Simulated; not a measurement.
## Molecular dynamics of Zn$_{8}$Cu$_{4}$HIr$_{4}$S

Input file:

```yaml
accuracy: low
crystal:
  lattice:
    - [5.951749, 0.0, 0.0]
    - [0.0, 5.951749, 0.0]
    - [0.0, 0.0, 18.463812]
  atoms:
    - { symbol: Zn, position: [0.25, 0.25, 0.29592] }
    - { symbol: Zn, position: [0.25, 0.75, 0.29592] }
    - { symbol: Cu, position: [0.5, 0.0, 0.05416] }
    - { symbol: Ir, position: [0.0, 0.0, 0.05416] }
    - { symbol: Zn, position: [0.25, 0.75, 0.1347467] }
    - { symbol: Zn, position: [0.25, 0.25, 0.1347467] }
    - { symbol: Cu, position: [0.5, 0.5, 0.2153334] }
    - { symbol: Ir, position: [0.0, 0.5, 0.2153334] }
    - { symbol: Zn, position: [0.75, 0.25, 0.1347467] }
    - { symbol: Zn, position: [0.75, 0.75, 0.1347467] }
    - { symbol: Cu, position: [0.0, 0.0, 0.2153334] }
    - { symbol: Ir, position: [0.5, 0.0, 0.2153334] }
    - { symbol: Zn, position: [0.75, 0.75, 0.29592] }
    - { symbol: Zn, position: [0.75, 0.25, 0.29592] }
    - { symbol: Cu, position: [0.0, 0.5, 0.05416] }
    - { symbol: Ir, position: [0.5, 0.5, 0.05416] }
    - { symbol: S, position: [0.0518705, 0.57137, 0.4955727] }
    - { symbol: H, position: [0.1834519, 0.6458859, 0.5497327] }
basis:
  ecutwfc: 420.0
kpoints:
  mp_grid: { grid: [2, 2, 1] }
hamiltonian:
  xc: pbesol
scf:
  occupations: { method: fermi_dirac, width: 0.002 }
  lower_state_search: "off"
  max_iter: 95
md:
  timestep: 0.75
  n_steps: 90
  ensemble: nve
  initial_velocities: zero
  seed: 416714
  initial_site_velocities:
    - { site: 16, velocity: [0.006944, 0.0, -0.008276] }
    - { site: 17, velocity: [0.006944, 0.0, -0.008276] }
  constraints: [{ sites: [2, 3, 14, 15] }]
```

Launched with:

```bash
$ dft run input.yaml --threads 2 --pin off --max-ram 5120MiB --backend cpu --events-out ev --progress --plain --runs-dir out
```

It starts from an unrelaxed structure (largest force component 1.27 eV/Å).

Output, in part (one step line in 4):

```
md step     0: t =     0.00 fs  T =   110.5 K  F+E_penalty+E_count = -100690.19320061 eV  E_kin = 0.200000 eV  conserved = -100689.99320080 eV  (71 SCF iters)
md step     4: t =     3.00 fs  T =   123.3 K  F+E_penalty+E_count = -100690.21642987 eV  E_kin = 0.223174 eV  conserved = -100689.99325581 eV  (39 SCF iters)
md step     8: t =     6.00 fs  T =   139.1 K  F+E_penalty+E_count = -100690.24486338 eV  E_kin = 0.251660 eV  conserved = -100689.99320336 eV  (19 SCF iters)
md step    12: t =     9.00 fs  T =   161.1 K  F+E_penalty+E_count = -100690.28474428 eV  E_kin = 0.291496 eV  conserved = -100689.99324868 eV  (18 SCF iters)
md step    16: t =    12.00 fs  T =   186.4 K  F+E_penalty+E_count = -100690.33060795 eV  E_kin = 0.337400 eV  conserved = -100689.99320782 eV  (13 SCF iters)
md step    20: t =    15.00 fs  T =   217.5 K  F+E_penalty+E_count = -100690.38675872 eV  E_kin = 0.393507 eV  conserved = -100689.99325181 eV  (53 SCF iters)
md step    24: t =    18.00 fs  T =   251.3 K  F+E_penalty+E_count = -100690.44806214 eV  E_kin = 0.454842 eV  conserved = -100689.99322044 eV  (19 SCF iters)
md step    28: t =    21.00 fs  T =   290.4 K  F+E_penalty+E_count = -100690.51881757 eV  E_kin = 0.525580 eV  conserved = -100689.99323716 eV  (19 SCF iters)
md step    32: t =    24.00 fs  T =   333.5 K  F+E_penalty+E_count = -100690.59674642 eV  E_kin = 0.603511 eV  conserved = -100689.99323539 eV  (18 SCF iters)
md step    36: t =    27.00 fs  T =   379.6 K  F+E_penalty+E_count = -100690.68017791 eV  E_kin = 0.686930 eV  conserved = -100689.99324807 eV  (17 SCF iters)
md step    40: t =    30.00 fs  T =   427.5 K  F+E_penalty+E_count = -100690.76684405 eV  E_kin = 0.773582 eV  conserved = -100689.99326221 eV  (28 SCF iters)
md step    44: t =    33.00 fs  T =   477.1 K  F+E_penalty+E_count = -100690.85667625 eV  E_kin = 0.863420 eV  conserved = -100689.99325589 eV  (9 SCF iters)
md step    48: t =    36.00 fs  T =   528.9 K  F+E_penalty+E_count = -100690.95035744 eV  E_kin = 0.957063 eV  conserved = -100689.99329456 eV  (7 SCF iters)
md step    52: t =    39.00 fs  T =   578.4 K  F+E_penalty+E_count = -100691.04000177 eV  E_kin = 1.046742 eV  conserved = -100689.99325971 eV  (8 SCF iters)
md step    56: t =    42.00 fs  T =   627.4 K  F+E_penalty+E_count = -100691.12859774 eV  E_kin = 1.135300 eV  conserved = -100689.99329743 eV  (9 SCF iters)
md step    60: t =    45.00 fs  T =   674.6 K  F+E_penalty+E_count = -100691.21411638 eV  E_kin = 1.220868 eV  conserved = -100689.99324873 eV  (20 SCF iters)
md step    64: t =    48.00 fs  T =   724.2 K  F+E_penalty+E_count = -100691.30380014 eV  E_kin = 1.310503 eV  conserved = -100689.99329676 eV  (11 SCF iters)
md step    68: t =    51.00 fs  T =   772.8 K  F+E_penalty+E_count = -100691.39167693 eV  E_kin = 1.398448 eV  conserved = -100689.99322933 eV  (10 SCF iters)
md step    72: t =    54.00 fs  T =   825.3 K  F+E_penalty+E_count = -100691.48674845 eV  E_kin = 1.493481 eV  conserved = -100689.99326758 eV  (8 SCF iters)
md step    76: t =    57.00 fs  T =   880.5 K  F+E_penalty+E_count = -100691.58658090 eV  E_kin = 1.593366 eV  conserved = -100689.99321479 eV  (11 SCF iters)
md step    80: t =    60.00 fs  T =   942.6 K  F+E_penalty+E_count = -100691.69903020 eV  E_kin = 1.705787 eV  conserved = -100689.99324285 eV  (21 SCF iters)
md step    84: t =    63.00 fs  T =  1010.8 K  F+E_penalty+E_count = -100691.82235670 eV  E_kin = 1.829153 eV  conserved = -100689.99320372 eV  (5 SCF iters)
md step    88: t =    66.00 fs  T =  1088.2 K  F+E_penalty+E_count = -100691.96251079 eV  E_kin = 1.969274 eV  conserved = -100689.99323698 eV  (4 SCF iters)
md step    90: t =    67.50 fs  T =  1130.0 K  F+E_penalty+E_count = -100692.03811666 eV  E_kin = 2.044854 eV  conserved = -100689.99326257 eV  (12 SCF iters)
```

All steps were run. The conserved energy stayed within 0.0057 meV per atom of its start (net change -0.0034 meV per atom), so the integration is sound. A run of 0.068 ps of so small a system gives no equilibrium averages. The smearing is very narrow for this mesh. Limits of this set-up: coarse k mesh, thin slab, slab without dipole correction, odd electron count without spin, a typed lattice constant that wasn't relaxed here, low accuracy level.

Mean squared displacements from the first frame to the last: Zn 0.02 Å², Cu 0.00 Å², Ir 0.01 Å², S 1.60 Å², H 5.62 Å².

Last frame:

```xyz
18
Lattice="5.9517 0.0000 0.0000 0.0000 5.9517 0.0000 0.0000 0.0000 18.4638" Properties=species:S:1:pos:R:3
Zn 1.476 1.513 5.391
Zn 1.450 4.429 5.480
Cu 2.976 0.000 1.000
Ir 0.000 0.000 1.000
Zn 1.489 4.465 2.325
Zn 1.495 1.483 2.316
Cu 2.963 2.984 3.919
Ir -0.002 2.973 4.064
Zn 4.453 1.475 2.302
Zn 4.458 4.474 2.313
Cu 0.011 -0.009 3.923
Ir 2.971 -0.003 4.091
Zn 4.486 4.458 5.363
Zn 4.469 1.490 5.325
Cu 0.000 2.976 1.000
Ir 2.976 2.976 1.000
S 0.850 3.450 8.007
H 1.996 4.192 7.987
```

Time of the run: 31 min on 2 threads of Arm Neoverse V1, on a shared host, peak memory 1.9 GiB.
